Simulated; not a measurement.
**CH₄ClFGaN: single points with varied inputs**

Aim: run CH₄ClFGaN under a spread of inputs, and see what each costs and gives.

Computed with an electronic-structure code, Gaussian basis. Level: the settings change from run to run.

## (1) The geometry

An earlier PBE0-D4 in a triple-zeta def2 set relaxation fixed the geometry.

SMILES `C[NH][Ga]([F])[Cl]`, 9 atoms, charge 0, spin multiplicity 1.

Atoms are counted from 1 here; the program's logs count them from 0.

Bond lengths: C1–N2 1.447 Å, C1–H6 1.095 Å, C1–H7 1.096 Å, C1–H8 1.091 Å, N2–Ga3 1.789 Å, N2–H9 1.006 Å, Ga3–F4 1.746 Å, Ga3–Cl5 2.118 Å. Angles: N2–C1–H6 111.9°, N2–C1–H7 111.9°, N2–C1–H8 109.9°, H6–C1–H7 108.1°, H6–C1–H8 107.4°, H7–C1–H8 107.4°, C1–N2–Ga3 126.2°, C1–N2–H9 114.8°, Ga3–N2–H9 119.0°, N2–Ga3–F4 118.2°, N2–Ga3–Cl5 124.5°, F4–Ga3–Cl5 117.3°.

## (2) B3LYP/def2-SVP

Options: charge -1, multiplicity 2, D3(BJ) dispersion.

in.yaml reads:

```yaml
crystal:
  periodic: [false, false, false]
  atoms:
    - {symbol: C, position_ang: [-0.510169, -1.085387, 0.600663]}
    - {symbol: N, position_ang: [0.095193, 0.228104, 0.541743]}
    - {symbol: Ga, position_ang: [0.533369, 1.123515, -0.944072]}
    - {symbol: F, position_ang: [0.215211, 0.370040, -2.486289]}
    - {symbol: Cl, position_ang: [1.419154, 3.046984, -0.967100]}
    - {symbol: H, position_ang: [-1.485139, -1.063114, 1.099711]}
    - {symbol: H, position_ang: [0.126280, -1.804658, 1.127662]}
    - {symbol: H, position_ang: [-0.668353, -1.467119, -0.409157]}
    - {symbol: H, position_ang: [0.274453, 0.651635, 1.436850]}
basis:
  gaussian: {orbitals: def2-SVP}
total_charge: -1
magnetization: {spin_polarized: true, initial_magnetization: 1}
hamiltonian: {xc: {name: B3LYP}, dispersion: d3bj}
output: {forces: true}
```

Launch:

```sh
$ dft run in.yaml --threads 4 --pin off --events-out ev --progress --plain --max-ram 10444MiB
```

Log:

```text
Functional definition: B3LYP
  name "B3LYP"
  cite "Stephens, Devlin, Chabalowski & Frisch, J. Phys. Chem. 98, 11623 (1994) doi:10.1021/j100096a001"
  cite "Becke, Phys. Rev. A 38, 3098 (1988) doi:10.1103/PhysRevA.38.3098"
  cite "Lee, Yang & Parr, Phys. Rev. B 37, 785 (1988) doi:10.1103/PhysRevB.37.785"
  cite "Vosko, Wilk & Nusair, Can. J. Phys. 58, 1200 (1980) doi:10.1139/p80-159"
  parameter a0 = 0.2
  parameter ax = 0.72
  parameter ac = 0.81
  exchange = (1 - a0 - ax)*slater_x + ax*b88_x + a0*exact_x
  correlation = (1 - ac)*vwn_rpa_c + ac*lyp_c
1101 factors; integrals over basis functions are off by at most 1.3e-3 eV
mean field evaluation 1: about -70194.2157 eV, gradient 3.3e1 eV
mean field evaluation 2: about -70180.3417 eV, gradient 6.3e1 eV
mean field evaluation 4: about -70198.6033 eV, gradient 4.0e0 eV
mean field evaluation 8: about -70198.7523 eV, gradient 1.6e-1 eV
mean field evaluation 16: about -70198.7525 eV, gradient 1.9e-4 eV
mean field -70198.75247047 eV, -2579.7565708665 hartree, gradient 6.8e-5 eV, S^2 0.751797; 2 other end points of the search recorded, 0 dependent functions left out
the calculation of the forces begins
reference -70198.75273245 eV, -2579.7565804938 hartree; 38, 37 occupied and 74, 75 virtual orbitals, 1101 factors
Total energy: -70199.06148259 eV, -2579.7679268523 hartree
Atom 0 at    -0.510169    -1.085387     0.600663 Å, force     0.313863     0.690858     0.279715 eV/Å
Atom 1 at     0.095193     0.228104     0.541743 Å, force    -0.650244    -1.381595     1.118006 eV/Å
Atom 2 at     0.533369     1.123515    -0.944072 Å, force    -0.187608    -0.382755    -0.336443 eV/Å
Atom 3 at     0.215211     0.370040    -2.486289 Å, force    -0.474793    -1.120290    -1.920080 eV/Å
Atom 4 at     1.419154     3.046984    -0.967100 Å, force     1.291344     2.799776     0.110952 eV/Å
Atom 5 at    -1.485139    -1.063114     1.099711 Å, force    -0.488290    -0.214549     0.245771 eV/Å
Atom 6 at     0.126280    -1.804658     1.127662 Å, force     0.147015    -0.507141     0.256434 eV/Å
Atom 7 at    -0.668353    -1.467119    -0.409157 Å, force    -0.031003    -0.084888    -0.464269 eV/Å
Atom 8 at     0.274453     0.651635     1.436850 Å, force     0.079716     0.200584     0.709915 eV/Å
Dipole moment:    -0.097565    -0.198238     0.489368 e Å
```

It took 1.7 s on 4 threads of Intel Xeon 6975P-C, shared host; peak memory 0.4 GiB.

Largest force 3.085 eV/Å, ⟨S²⟩ 0.752.

## (3) wB97X-V/6-31G

Options: atoms shaken by 0.08 Å.

in.yaml reads:

```yaml
crystal:
  periodic: [false, false, false]
  atoms:
    - {symbol: C, position_ang: [-0.444917, -1.134005, 0.614019]}
    - {symbol: N, position_ang: [0.069511, 0.202736, 0.580334]}
    - {symbol: Ga, position_ang: [0.581024, 1.204643, -1.076870]}
    - {symbol: F, position_ang: [0.230734, 0.314832, -2.525403]}
    - {symbol: Cl, position_ang: [1.491090, 3.046641, -0.879402]}
    - {symbol: H, position_ang: [-1.505245, -1.220073, 1.090397]}
    - {symbol: H, position_ang: [0.174426, -1.681425, 1.084581]}
    - {symbol: H, position_ang: [-0.572128, -1.342184, -0.260259]}
    - {symbol: H, position_ang: [0.259170, 0.654288, 1.268275]}
basis:
  gaussian: {orbitals: 6-31G}
hamiltonian: {xc: {name: wB97X-V}}
output: {forces: true}
```

The command is unchanged.

Log:

```text
Functional definition: wB97X-V
  name "wB97X-V"
  cite "Mardirossian & Head-Gordon, Phys. Chem. Chem. Phys. 16, 9904 (2014) doi:10.1039/C3CP54374A"
  cite "Becke, J. Chem. Phys. 107, 8554 (1997) doi:10.1063/1.475007"
  cite "Vydrov & Van Voorhis, J. Chem. Phys. 133, 244103 (2010) doi:10.1063/1.3521275"
  parameter omega = 0.3/bohr
  parameter cx = 0.167
  parameter cx1 = 0.603
  parameter cx2 = 1.194
  parameter css0 = 0.556
  parameter css1 = -0.257
  parameter cos0 = 1.219
  parameter cos1 = -1.850
  parameter b = 6.0
  parameter c = 0.01
  exchange = spin_sum(e_x_unif_sr(omega)*poly(b97_u_x, 1 - cx, cx1, cx2)) + cx*exact_x_sr(omega) + exact_x_lr(omega)
  correlation = spin_sum(e_c_pw_same_spin*poly(b97_u_same, css0, css1))
      + integral(e_c_pw_opposite_spin*poly(b97_u_opposite, cos0, cos1)) + vv10(b, c)
864 factors; integrals over basis functions are off by at most 3.2e-4 eV
271 factors; integrals over basis functions are off by at most 5.2e-6 eV
mean field evaluation 1: about -70183.7616 eV, gradient 5.5e1 eV
mean field evaluation 2: about -70183.0060 eV, gradient 6.3e1 eV
mean field evaluation 4: about -70190.0453 eV, gradient 1.4e0 eV
mean field evaluation 8: about -70190.1252 eV, gradient 6.7e-2 eV
mean field evaluation 16: about -70190.1252 eV, gradient 7.5e-5 eV
mean field -70190.12519470 eV, -2579.4395243294 hartree, gradient 7.5e-5 eV, S^2 0.000000; 0 other end points of the search recorded, 0 dependent functions left out
the calculation of the forces begins
reference -70190.12519226 eV, -2579.4395242400 hartree; 37, 37 occupied and 40, 40 virtual orbitals, 864 factors
Total energy: -70190.12519226 eV, -2579.4395242400 hartree
Atom 0 at    -0.444917    -1.134005     0.614019 Å, force    -4.961752     6.703641     7.202052 eV/Å
Atom 1 at     0.069511     0.202736     0.580334 Å, force    -1.566071    -3.400131   -14.143824 eV/Å
Atom 2 at     0.581024     1.204643    -1.076870 Å, force    -1.935303    -3.870061     3.438414 eV/Å
Atom 3 at     0.230734     0.314832    -2.525403 Å, force     0.003353    -0.005850    -0.559982 eV/Å
Atom 4 at     1.491090     3.046641    -0.879402 Å, force     0.890577     1.855643    -0.005912 eV/Å
Atom 5 at    -1.505245    -1.220073     1.090397 Å, force     1.631542     0.273518    -0.380852 eV/Å
Atom 6 at     0.174426    -1.681425     1.084581 Å, force     4.515172    -4.863913     3.529682 eV/Å
Atom 7 at    -0.572128    -1.342184    -0.260259 Å, force    -1.381860    -3.493425   -10.621453 eV/Å
Atom 8 at     0.259170     0.654288     1.268275 Å, force     2.804342     6.800578    11.541876 eV/Å
Dipole moment:    -0.058536    -0.155540     0.356071 e Å
```

Wall time 2.4 s (4 threads of Intel Xeon 6975P-C, shared host); peak memory 0.28 GiB.

Largest force 14.631 eV/Å, dipole 1.89 D.

## (4) r2SCAN/def2-SVPD

This run has finite nuclei.

in.yaml reads:

```yaml
crystal:
  periodic: [false, false, false]
  atoms:
    - {symbol: C, position_ang: [-0.510169, -1.085387, 0.600663]}
    - {symbol: N, position_ang: [0.095193, 0.228104, 0.541743]}
    - {symbol: Ga, position_ang: [0.533369, 1.123515, -0.944072]}
    - {symbol: F, position_ang: [0.215211, 0.370040, -2.486289]}
    - {symbol: Cl, position_ang: [1.419154, 3.046984, -0.967100]}
    - {symbol: H, position_ang: [-1.485139, -1.063114, 1.099711]}
    - {symbol: H, position_ang: [0.126280, -1.804658, 1.127662]}
    - {symbol: H, position_ang: [-0.668353, -1.467119, -0.409157]}
    - {symbol: H, position_ang: [0.274453, 0.651635, 1.436850]}
basis:
  gaussian: {orbitals: def2-SVPD, nuclear_model: gaussian}
hamiltonian: {xc: {name: r2SCAN}}
```

Same command.

Log:

```text
Functional definition: r2SCAN
  name "r2SCAN"
  cite "Furness, Kaplan, Ning, Perdew & Sun, J. Phys. Chem. Lett. 11, 8208 (2020) doi:10.1021/acs.jpclett.0c02405"
  cite "Furness, Kaplan, Ning, Perdew & Sun, J. Phys. Chem. Lett. 11, 9248 (2020) doi:10.1021/acs.jpclett.0c03077"
  parent r2scan
  parameter k0 = 0.174
  parameter k1 = 0.065
  parameter a1 = 4.9479
  exchange = r2scan_x(k0 = k0, k1 = k1, a1 = a1)
  correlation = r2scan_c
1476 factors; their error is unknown
mean field evaluation 1: about -70184.3485 eV, gradient 7.4e1 eV
mean field evaluation 2: about -70139.8350 eV, gradient 1.5e2 eV
mean field evaluation 4: about -70194.7765 eV, gradient 1.2e1 eV
mean field evaluation 8: about -70195.0722 eV, gradient 1.0e-1 eV
mean field evaluation 16: about -70195.0098 eV, gradient 1.3e-3 eV
mean field -70195.00982910 eV, -2579.6190313329 hartree, gradient 4.8e-5 eV, S^2 0.000000; 0 other end points of the search recorded, 0 dependent functions left out
reference -70195.00984570 eV, -2579.6190319429 hartree; 37, 37 occupied and 123, 123 virtual orbitals, 1476 factors
Total energy: -70195.00984570 eV, -2579.6190319429 hartree
```

Wall time 1.5 s (4 threads of Intel Xeon 6975P-C, shared host); peak memory 0.27 GiB.

## (5) wB97X-V/6-31G

This run has charge +1, multiplicity 2, density fitting with cc-pVTZ-jkfit, finite nuclei, the search for lower states set to off.

Edit in.yaml of step 4 so:

```diff
@@ -13,3 +13,6 @@
 basis:
-  gaussian: {orbitals: def2-SVPD, nuclear_model: gaussian}
-hamiltonian: {xc: {name: r2SCAN}}
+  gaussian: {orbitals: 6-31G, fitting: {mean_field: cc-pVTZ-jkfit}, nuclear_model: gaussian}
+total_charge: 1
+magnetization: {spin_polarized: true, initial_magnetization: 1}
+hamiltonian: {xc: {name: wB97X-V}}
+scf: {lower_state_search: off}
```

Same command.

Log:

```text
Functional definition: wB97X-V
  name "wB97X-V"
  cite "Mardirossian & Head-Gordon, Phys. Chem. Chem. Phys. 16, 9904 (2014) doi:10.1039/C3CP54374A"
  cite "Becke, J. Chem. Phys. 107, 8554 (1997) doi:10.1063/1.475007"
  cite "Vydrov & Van Voorhis, J. Chem. Phys. 133, 244103 (2010) doi:10.1063/1.3521275"
  parameter omega = 0.3/bohr
  parameter cx = 0.167
  parameter cx1 = 0.603
  parameter cx2 = 1.194
  parameter css0 = 0.556
  parameter css1 = -0.257
  parameter cos0 = 1.219
  parameter cos1 = -1.850
  parameter b = 6.0
  parameter c = 0.01
  exchange = spin_sum(e_x_unif_sr(omega)*poly(b97_u_x, 1 - cx, cx1, cx2)) + cx*exact_x_sr(omega) + exact_x_lr(omega)
  correlation = spin_sum(e_c_pw_same_spin*poly(b97_u_same, css0, css1))
      + integral(e_c_pw_opposite_spin*poly(b97_u_opposite, cos0, cos1)) + vv10(b, c)
these checks for a lower state are left out or cut short: stability, starts, cluster_reference, orbital_swaps, neighbouring_geometries, increment
685 factors; integrals over basis functions are off by at most 2.5e-2 eV
685 factors; integrals over basis functions are off by at most 4.0e-6 eV
mean field evaluation 1: about -70175.6218 eV, gradient 4.5e1 eV
mean field evaluation 2: about -70172.2115 eV, gradient 6.1e1 eV
mean field evaluation 4: about -70183.3306 eV, gradient 2.1e0 eV
mean field evaluation 8: about -70183.3812 eV, gradient 1.2e-1 eV
mean field evaluation 16: about -70183.3816 eV, gradient 2.2e-4 eV
mean field -70183.38161318 eV, -2579.1917022798 hartree, gradient 3.3e-6 eV, S^2 0.753953; 0 other end points of the search recorded, 0 dependent functions left out
reference -70183.38161070 eV, -2579.1917021885 hartree; 37, 36 occupied and 40, 41 virtual orbitals, 685 factors
Total energy: -70183.38161070 eV, -2579.1917021885 hartree
Checks for a lower state left out: stability, starts, cluster_reference, orbital_swaps, neighbouring_geometries, increment
```

Wall time 1.6 s (4 threads of Intel Xeon 6975P-C, shared host); peak memory 0.25 GiB.

⟨S²⟩ 0.754.

## (6) revPBE/STO-3G

This run has charge -1, multiplicity 2, D4 dispersion.

Edit in.yaml of step 5 so:

```diff
@@ -13,6 +13,6 @@
 basis:
-  gaussian: {orbitals: 6-31G, fitting: {mean_field: cc-pVTZ-jkfit}, nuclear_model: gaussian}
-total_charge: 1
+  gaussian: {orbitals: STO-3G}
+total_charge: -1
 magnetization: {spin_polarized: true, initial_magnetization: 1}
-hamiltonian: {xc: {name: wB97X-V}}
-scf: {lower_state_search: off}
+hamiltonian: {xc: {name: revPBE}, dispersion: d4}
+output: {forces: true}
```

The command is unchanged.

Log:

```text
Functional definition: revPBE
  name "revPBE"
  cite "Zhang & Yang, Phys. Rev. Lett. 80, 890 (1998) doi:10.1103/PhysRevLett.80.890"
  cite "Perdew, Burke & Ernzerhof, Phys. Rev. Lett. 77, 3865 (1996) doi:10.1103/PhysRevLett.77.3865"
  parameter kappa = 1.245
  parameter beta = 0.06672455060314922
  exchange = pbe_x(kappa = kappa, mu = beta*pi^2/3)
  correlation = pbe_c(beta = beta)
551 factors; integrals over basis functions are off by at most 8.0e-5 eV
mean field evaluation 1: about -68244.7422 eV, gradient 2.2e2 eV
mean field evaluation 2: about -69004.5801 eV, gradient 7.7e1 eV
mean field evaluation 4: about -68245.3851 eV, gradient 2.0e2 eV
mean field evaluation 8: about -69045.7474 eV, gradient 1.2e2 eV
mean field evaluation 16: about -69375.7811 eV, gradient 3.1e0 eV
mean field evaluation 32: about -69368.9051 eV, gradient 2.5e1 eV
mean field evaluation 64: about -69373.6917 eV, gradient 4.5e0 eV
mean field -69376.70457760 eV, -2549.5468680073 hartree, gradient 1.2e-5 eV, S^2 0.773480; 8 other end points of the search recorded, 0 dependent functions left out
the calculation of the forces begins
reference -69376.70460768 eV, -2549.5468691128 hartree; 38, 37 occupied and 8, 9 virtual orbitals, 551 factors
Total energy: -69377.33057275 eV, -2549.5698729051 hartree
Atom 0 at    -0.510169    -1.085387     0.600663 Å, force     0.310111     0.680104     0.179053 eV/Å
Atom 1 at     0.095193     0.228104     0.541743 Å, force     0.926684     1.826042    -4.815064 eV/Å
Atom 2 at     0.533369     1.123515    -0.944072 Å, force    -1.182896    -2.470204     2.120629 eV/Å
Atom 3 at     0.215211     0.370040    -2.486289 Å, force     0.108876     0.238407     0.216175 eV/Å
Atom 4 at     1.419154     3.046984    -0.967100 Å, force     0.476301     1.020531    -0.209850 eV/Å
Atom 5 at    -1.485139    -1.063114     1.099711 Å, force    -1.095807    -0.394419     0.608665 eV/Å
Atom 6 at     0.126280    -1.804658     1.127662 Å, force     0.395405    -1.080781     0.634044 eV/Å
Atom 7 at    -0.668353    -1.467119    -0.409157 Å, force    -0.091208    -0.227264    -0.760771 eV/Å
Atom 8 at     0.274453     0.651635     1.436850 Å, force     0.152535     0.407585     2.027118 eV/Å
Dipole moment:    -0.212491    -0.455229     0.228117 e Å
```

Wall time 1.4 s (4 threads of Intel Xeon 6975P-C, shared host).

Largest force 5.232 eV/Å, ⟨S²⟩ 0.773.

(Part 1 of 2 ends here.)
